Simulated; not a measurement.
# NaHF2: a jump into a vacancy on the Na sites, part 2 of 4

This session takes NaHF2 and sets out to estimate the barrier for vacancy migration on the Na sites.

DFT PBE+D3(BJ), scalar-relativistic, plane waves, PAW.

### 4 The atom set half-way, relaxed in that symmetry

Input file input.yaml:

```yaml
crystal:
  lattice:
    - [-3.4752509545, 2.0064370741, -4.6076372663]
    - [3.4752509545, 2.0064370741, -4.6076372663]
    - [0.0, -4.0128741481, -4.6076372664]
  atoms:
    - { symbol: Na, position: [0.75, 0.75, 0.5] }
    - { symbol: Na, position: [0.5, 0.5, 1.0] }
    - { symbol: Na, position: [1.0, 1.0, 1.0] }
    - { symbol: H, position: [1.0, 0.5, 1.0] }
    - { symbol: H, position: [0.5, 1.0, 1.0] }
    - { symbol: H, position: [1.0, 1.0, 0.5] }
    - { symbol: H, position: [0.5, 0.5, 0.5] }
    - { symbol: F, position: [0.0827375783, 0.5827375783, 0.0827375783] }
    - { symbol: F, position: [0.5827375783, 0.0827375783, 0.0827375783] }
    - { symbol: F, position: [0.0827375783, 0.0827375783, 0.5827375783] }
    - { symbol: F, position: [0.5827375783, 0.5827375783, 0.5827375783] }
    - { symbol: F, position: [0.9172624217, 0.4172624217, 0.9172624217] }
    - { symbol: F, position: [0.4172624217, 0.9172624217, 0.9172624217] }
    - { symbol: F, position: [0.9172624217, 0.9172624217, 0.4172624217] }
    - { symbol: F, position: [0.4172624217, 0.4172624217, 0.4172624217] }
total_charge: -1
basis:
  ecutwfc: 420
kpoints:
  mp_grid: { grid: [3, 3, 3] }
hamiltonian:
  xc: pbe
  dispersion: d3bj
scf:
  occupations: { method: gaussian, width: 0.05 }
output:
  forces: true
  stress: true
  eigenvalues: true
  write_density: true
  write_potential: true
  elf: true
  volumetric_format: npy
relax:
  adjacent_minimum: "off"
  f_tol: 0.02
  max_steps: 60
  escape_saddle: false
```

Started as:

```console
$ dft run input.yaml --threads 4 --pin off --max-ram 9216MiB --backend cpu --events-out ev --progress --plain --runs-dir out
```

Standard output, shortened:

```text
Warning: output.stress: scf.convergence.dr2_threshold = 1e-7 eV (the SCF's general default) is looser than the 1.5e-9 eV advised for a printed stress (1e-10 eV for each atom of the cell: 15). What an SCF threshold leaves in a stress goes as its square root, and in the free energy as the [...]
Warning: RAYON_NUM_THREADS=4 ignored (pool sized by the plan → 4); use --threads N
[...]
Pseudopotentials: kind: paw
Pseudopotential: Na, paw, valence charge 9, recommended cutoff 420 eV (normal), Na.paw
Pseudopotential: H, paw, valence charge 1, recommended cutoff 420 eV (normal), H.paw
[...]
    - { symbol: F, position: [0.035561825430283106, 0.6131236335173864, 0.09920942221432388] }
    - { symbol: F, position: [0.6131236335173864, 0.035561825430283106, 0.09920942221432388] }
    - { symbol: F, position: [0.10247970180064644, 0.10247970180064644, 0.57346980663503] }
    - { symbol: F, position: [0.5163299106791537, 0.5163299106791537, 0.669156416607501] }
    - { symbol: F, position: [0.8868763664826134, 0.46443817456971687, 0.9007905777856761] }
    - { symbol: F, position: [0.46443817456971687, 0.8868763664826134, 0.9007905777856761] }
    - { symbol: F, position: [0.9836700893208463, 0.9836700893208463, 0.330843583392499] }
    - { symbol: F, position: [0.39752029819935353, 0.39752029819935353, 0.42653019336496995] }
```

Wall time 18 s (4 threads of Arm Neoverse V1, shared host); peak memory 0.61 GiB.

Relaxation path:

```csv
step,energy from step 1 (eV/cell),largest force component (eV/Å)
1,0.0000,9.9446
2,-2.8922,4.8268
3,-4.5766,2.1096
4,-5.1204,0.7503
5,-5.1995,0.8978
6,-5.2520,0.2191
7,-5.2565,0.0325
8,-5.2571,0.0078
```

Step 1 is the start.

Axes a, b and c in the maps are those of this run's conventional cell (a, b, c = 10.051, 6.951, 6.110 Å).

Density in a lattice plane of the grid's cell (edges 10.05 and 6.11 Å, at 0.000 of the third edge), which holds Na and H and F.

Ten even steps from ' ' (0.00 e/Å³) to '@' (19.83 e/Å³):
```
::                                          ==%%
                                                
                        ::..                    
                      ==++..                ..  
            ::::      ::..                ==++..
          ==@@==            ..::..      ..::..  
..::      ::::            ..++==                
++==                        ..                ..
::                                            ..
                                                
                        ::%%==                  
++                      ==**                  **
```
Columns run along the first of these edges and rows up along the second, over one cell in 24 and 12 even steps from the bottom left corner. Atoms in the plane (fractional): Na at (0.25, 0.50), Na at (0.54, 0.05), Na at (0.96, 0.95), H at (0.95, 0.46), H at (0.55, 0.54), F at (0.90, 0.57), F at (0.48, 0.67), F at (0.02, 0.33), F at (0.60, 0.43).

ELF in the same plane.

Ten even steps from ' ' (0.00) to '@' (0.83):
```
##::                  ::==::              ++**--
..                    ..==**++::          --++==
==::                **@@@@@@##..            ::==
##..        ..::  ::@@##**@@==......    ++@@@@@@
==  ..    ==####::--@@@@@@##****##==  --@@##**@@
--++##::::**::**::::**++--@@@@@@@@**  **@@@@@@@@
@@@@@@--::####==    ..  ==@@**##@@--  ==##****##
**##@@::  ::..        ..##@@@@@@++    ......==@@
@@@@**                ::====::            ..##@@
==..                    ..==++--          ::++**
==::                  ::##--**++              ::
**++                  ++**++##              ##++
```
Columns run along the first of these edges and rows up along the second, over one cell in 24 and 12 even steps from the bottom left corner. Atoms in the plane (fractional): Na at (0.25, 0.50), Na at (0.54, 0.05), Na at (0.96, 0.95), H at (0.95, 0.46), H at (0.55, 0.54), F at (0.90, 0.57), F at (0.48, 0.67), F at (0.02, 0.33), F at (0.60, 0.43).

Both are smooth fields of the valence electrons: close to the nuclei they are not physical.

Maxima of ELF outside the ion cores: 0.84 in the shell around F, 0.6 Å from F; 0.83 beside F, off the lines to its neighbours, 0.6 Å from F; 0.83 at H.

[end of part 2 of 4]
